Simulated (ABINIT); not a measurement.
TaCuN2:

```
Ta Cu N
1.0
     1.56800    0.90529    5.81267
    -1.56800    0.90529    5.81267
     0.00000   -1.81057    5.81267
Ta Cu N
1 1 2
Direct
  0.50000 0.50000 0.50000
  0.00000 0.00000 0.00000
  0.88100 0.88100 0.88100
  0.11900 0.11900 0.11900
```

Base run:

```yaml
Program: ABINIT 10.8.3 (patched build)
Functional: PBEsol
Potentials_or_basis: PseudoDojo NC SR PBEsol v0.4.1 standard
Cutoff: 1143 eV
k_mesh: 8 × 8 × 8
Occupations: fermi-dirac, width 0.05 eV
Spin: no spin polarisation
```

Its results: band gap on the k mesh 0.91 eV, indirect (least direct gap 1.41 eV); pressure 16.2 GPa; largest force 6.324 eV/Å.

The run is repeated on the same cell with these changes: cutoff from 1143 eV to 1252 eV. What comes out?

Band gap on the k mesh 0.91 eV, indirect (least direct gap 1.41 eV); pressure 16.6 GPa; largest force 6.324 eV/Å.

Caveats: so large a pressure means that the cell lies far from this level's equilibrium, or that cutoff or potentials fall short; spin-orbit coupling is left out, which moves the levels of the heavy elements; forces of over 1 eV/Å show positions far from the minimum, so gaps and moduli don't describe the material at rest.

A k mesh can miss the band edges.

One of the runs behind this, the PBEsol single point (4 atoms in its input), took 7.3 min of wall time on 4 MPI ranks of Arm Neoverse V1. Launch command: `mpirun --bind-to none -np 4 abinit run.abi > log 2>&1`. The host was shared, so the time is rough.
